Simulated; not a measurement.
# IrC6: one candidate of a structure search, part 2 of 2

Aim: relax a trial structure of IrC6 and see where it ends.

DFT PBE, scalar-relativistic, plane waves, PAW.

## Step 4: Final relaxation

The end of the coarse run is made exact in the group found at a tolerance of 0.06 Å and reduced to its primitive cell.

input.yaml

```yaml
crystal:
  lattice:
    - [3.8326988413, 0.0, 0.0]
    - [0.0, 3.8326988413, 0.0]
    - [0.0, 0.0, 3.8326988413]
  atoms:
    - { symbol: Ir, position: [0.0, 0.0, 0.0] }
    - { symbol: C, position: [0.1807506844, 0.5, 0.5] }
    - { symbol: C, position: [0.5, 0.8192493156, 0.5] }
    - { symbol: C, position: [0.5, 0.1807506844, 0.5] }
    - { symbol: C, position: [0.8192493156, 0.5, 0.5] }
    - { symbol: C, position: [0.5, 0.5, 0.1807506844] }
    - { symbol: C, position: [0.5, 0.5, 0.8192493156] }
basis:
  ecutwfc: 420
kpoints:
  mp_grid: { grid: [10, 10, 10] }
hamiltonian:
  xc: pbe
scf:
  occupations: { method: gaussian, width: 0.1 }
output:
  forces: true
  stress: true
  eigenvalues: true
  write_density: true
  write_potential: true
  elf: true
  volumetric_format: npy
relax:
  adjacent_minimum: "off"
  f_tol: 0.01
  max_steps: 80
  cell: { stress_tol: 0.05 }
```

Started as:

```console
$ dft run input.yaml --threads 1 --pin off --max-ram 2048MiB --backend cpu --events-out ev --progress --plain --runs-dir out
```

The log of the run, cut to the lines that bear on the results:

```text
Warning: RAYON_NUM_THREADS=1 ignored (pool sized by the plan → 1); use --threads N
[...]
Pseudopotentials: kind: paw
Pseudopotential: Ir, paw, valence charge 17, recommended cutoff 420 eV (normal), Ir.paw
Pseudopotential: C, paw, valence charge 4, recommended cutoff 420 eV (normal), C.paw
Functional definition: PBE
[...]
Crystal: 7 atoms, lattice volume = 56.301 Å³
Basis set: ecut = 420 eV, 1141 PW (Γ), exchange–correlation on 54×54×54 points (8 copies of the dense FFT grid, shifted against one another)
Bands: 28, of which v1, the nominal top of the filled ones, is band 21 counted from 1 (20 counted from 0)
Symmetry: 48 space group operations
Space group: Pm-3m (ITA 221), of the structure as read, at distance tolerance 3.8e-5 Å
k-points: 56 of 1000
[...]
SCF iter   1: F=—  HF=-13420.140730 eV  |F-HF|=—  |Δ(HF+E_count)|=         —  Δρ=3.82e-2  dr2=1.70e0  ethr=1.77e-3  ⟨swp⟩=5.1  Hψ=6280  notcnv=0
[...]
  P = ⅓ Tr σ = 0.0141 GPa (0.141 kbar)
--- Band table (eV; the first three rows and the last of 56) ---
[... band rows left out ...]
[...]
--- Relaxed structure (4 steps of the walk, 4 accepted, 1 SCFs on fresh bases) ---
  F+E_penalty+E_count = -13419.93520326 eV   max|allowed force component| = 1.841e-5 eV/Å   (the final SCF, on the basis selected at the relaxed cell)
  cell:  # Å, volume = 56.4519 Å³
    - [3.836124985370124, 1.92843766566899e-34, 4.812317139686335e-34]
    - [1.92843766566899e-34, 3.836124985370124, -3.209883240645393e-35]
    - [4.812317139686335e-34, -3.209883240645393e-35, 3.836124985370124]
  atoms:
    - { symbol: Ir, position: [-2.5257336777250535e-21, -3.0308804132701244e-21, -2.0205869421800217e-21] }
    - { symbol: C, position: [0.1805938029891801, 0.5, 0.5] }
    - { symbol: C, position: [0.5, 0.8194061970108201, 0.5] }
    - { symbol: C, position: [0.5, 0.1805938029891801, 0.5] }
    - { symbol: C, position: [0.8194061970108201, 0.5, 0.5] }
    - { symbol: C, position: [0.5, 0.5, 0.1805938029891801] }
    - { symbol: C, position: [0.5, 0.5, 0.8194061970108201] }
```

It took 31 s on 1 thread of Arm Neoverse V1, shared host; peak memory 0.37 GiB.

Relaxation path:

| step | energy from step 1 (eV/cell) | largest force component (eV/Å) | pressure (GPa) | volume (Å³) |
| --- | --- | --- | --- | --- |
| 1 | 0.0000 | 0.0281 | 0.66 | 56.30 |
| 2 | 0.0001 | 0.0343 | 0.24 | 56.39 |
| 3 | 0.0002 | 0.0142 | -0.01 | 56.45 |
| 4 | 0.0002 | 0.0001 | 0.00 | 56.45 |
| 5 | -0.0005 | 0.0000 | 0.01 | 56.45 |

Step 1 is the start. Step 5 repeats the geometry before it on a plane-wave basis chosen anew for that cell, so its energy need not be comparable with the rows above.

|  | before | after | change |
| --- | --- | --- | --- |
| a (Å) | 3.833 | 3.836 | +0.1 % |
| b (Å) | 3.833 | 3.836 | +0.1 % |
| c (Å) | 3.833 | 3.836 | +0.1 % |
| volume (Å³/atom) | 8.04 | 8.06 | +0.3 % |
| shortest distance (Å) | 1.386 | 1.386 | 0.0 % |
| space group (0.01 Å) | Pm-3m | Pm-3m | same |

Forces and stress were held to the start's 48 operations: a distortion of lower symmetry was not tested.

Density in a lattice plane of the grid's cell (edges 3.84 and 3.84 Å, at 0.500 of the third edge), which holds C.

Ten even steps from '0' (0.09 e/Å³) to '9' (2.09 e/Å³):
```
000000013579997531000000
000000123579997532100000
000000124578887542100000
000001124677777642110000
000111234577777543211100
112223334556665543332221
334445544444444444554443
666677654332223345677666
888887765322122356778888
999987765321112356778999
888887765322122356778888
666677654332223345677666
334445544444444444554443
112223334556665543332221
000111234577777543211100
000001124677777642110000
000000124578887542100000
000000123579997532100000
000000013579997531000000
000000012468986421000000
```
Columns run along the first of these edges and rows up along the second, over one cell in 24 and 20 even steps from the bottom left corner. Atoms in the plane (fractional): C at (0.18, 0.50), C at (0.82, 0.50), C at (0.50, 0.18), C at (0.50, 0.82).

ELF in the same plane.

Values, 12 rows by 12 columns:
```
0.08 0.08 0.12 0.34 0.65 0.67 0.57 0.67 0.65 0.34 0.12 0.08
0.11 0.12 0.19 0.44 0.64 0.34 0.03 0.34 0.64 0.44 0.19 0.12
0.31 0.34 0.44 0.60 0.74 0.50 0.14 0.50 0.74 0.60 0.44 0.34
0.69 0.65 0.64 0.74 0.73 0.60 0.45 0.60 0.73 0.74 0.64 0.65
0.87 0.67 0.34 0.50 0.60 0.35 0.21 0.35 0.60 0.50 0.34 0.67
0.90 0.57 0.03 0.14 0.45 0.21 0.07 0.21 0.45 0.14 0.03 0.57
0.87 0.67 0.34 0.50 0.60 0.35 0.21 0.35 0.60 0.50 0.34 0.67
0.69 0.65 0.64 0.74 0.73 0.60 0.45 0.60 0.73 0.74 0.64 0.65
0.31 0.34 0.44 0.60 0.74 0.50 0.14 0.50 0.74 0.60 0.44 0.34
0.11 0.12 0.19 0.44 0.64 0.34 0.03 0.34 0.64 0.44 0.19 0.12
0.08 0.08 0.12 0.34 0.65 0.67 0.57 0.67 0.65 0.34 0.12 0.08
0.08 0.08 0.11 0.31 0.69 0.87 0.90 0.87 0.69 0.31 0.11 0.08
```
Columns run along the first of these edges and rows up along the second, over one cell in 12 and 12 even steps from the bottom left corner. Atoms in the plane (fractional): C at (0.18, 0.50), C at (0.82, 0.50), C at (0.50, 0.18), C at (0.50, 0.82).

Both are smooth fields of the valence electrons: close to the nuclei they are not physical.

Maxima of ELF outside the ion cores: 0.90 on the C–C line, 0.7 Å from C.

## Step 5: A further run, with the input changed

input.yaml

```yaml
crystal:
  lattice:
    - [3.8361249854, 0.0, 0.0]
    - [0.0, 3.8361249854, 0.0]
    - [0.0, 0.0, 3.8361249854]
  atoms:
    - { symbol: Ir, position: [0.0, 0.0, 0.0] }
    - { symbol: C, position: [0.180593803, 0.5, 0.5] }
    - { symbol: C, position: [0.5, 0.819406197, 0.5] }
    - { symbol: C, position: [0.5, 0.180593803, 0.5] }
    - { symbol: C, position: [0.819406197, 0.5, 0.5] }
    - { symbol: C, position: [0.5, 0.5, 0.180593803] }
    - { symbol: C, position: [0.5, 0.5, 0.819406197] }
basis:
  ecutwfc: 420
kpoints:
  mp_grid: { grid: [0, 10, 10] }
hamiltonian:
  xc: pbe
scf:
  occupations: { method: gaussian, width: 0.1 }
  max_iter: 100
output:
  forces: true
  eigenvalues: true
  stress: true
```

Started as:

```console
$ dft run input.yaml --threads 1 --pin off --max-ram 2048MiB --backend cpu --events-out ev --progress --plain --runs-dir out
```

The log of the run:

```text
Error: invalid value for `kpoints.mp_grid.grid`: each dimension must be in 1..=255
```

It took 0.6 s on 1 thread of Arm Neoverse V1, shared host; peak memory 0.069 GiB.

## Step 6: Diagnosis

Nothing was computed: the input was turned down at the start. It says: «invalid value for `kpoints.mp_grid.grid`: each dimension must be in 1..=255»

The suspect setting: kpoints.mp_grid.grid is [0, 10, 10]. No mesh follows from the k-point block as it stands.

Remedy: set kpoints.mp_grid.grid to [10, 10, 10].

## Step 7: Outcome

What follows sums up all 2 parts. Changes of volume or cell count from the first structure of part 1.

| quantity | value |
| --- | --- |
| symmetry at the end (tolerance 0.05 Å) | space group Pm-3m (No. 221) |
| conventional cell | a = 3.836 Å, b = 3.836 Å, c = 3.836 Å, α = 90.00°, β = 90.00°, γ = 90.00° |
| volume | 8.06 Å³/atom |
| energy over the elements | +3.01 eV/atom |
| gap on the mesh | none (metal) |

What this shows: The space group Pm-3m (No. 221) is kept, and the volume per atom shrinks by 36.0 % from the first guess. The formation energy is positive, so the separate elements lie lower. No finished test with a distortion of lower symmetry is shown, so the end may be a saddle point. Spin-orbit coupling is left out for Ir.
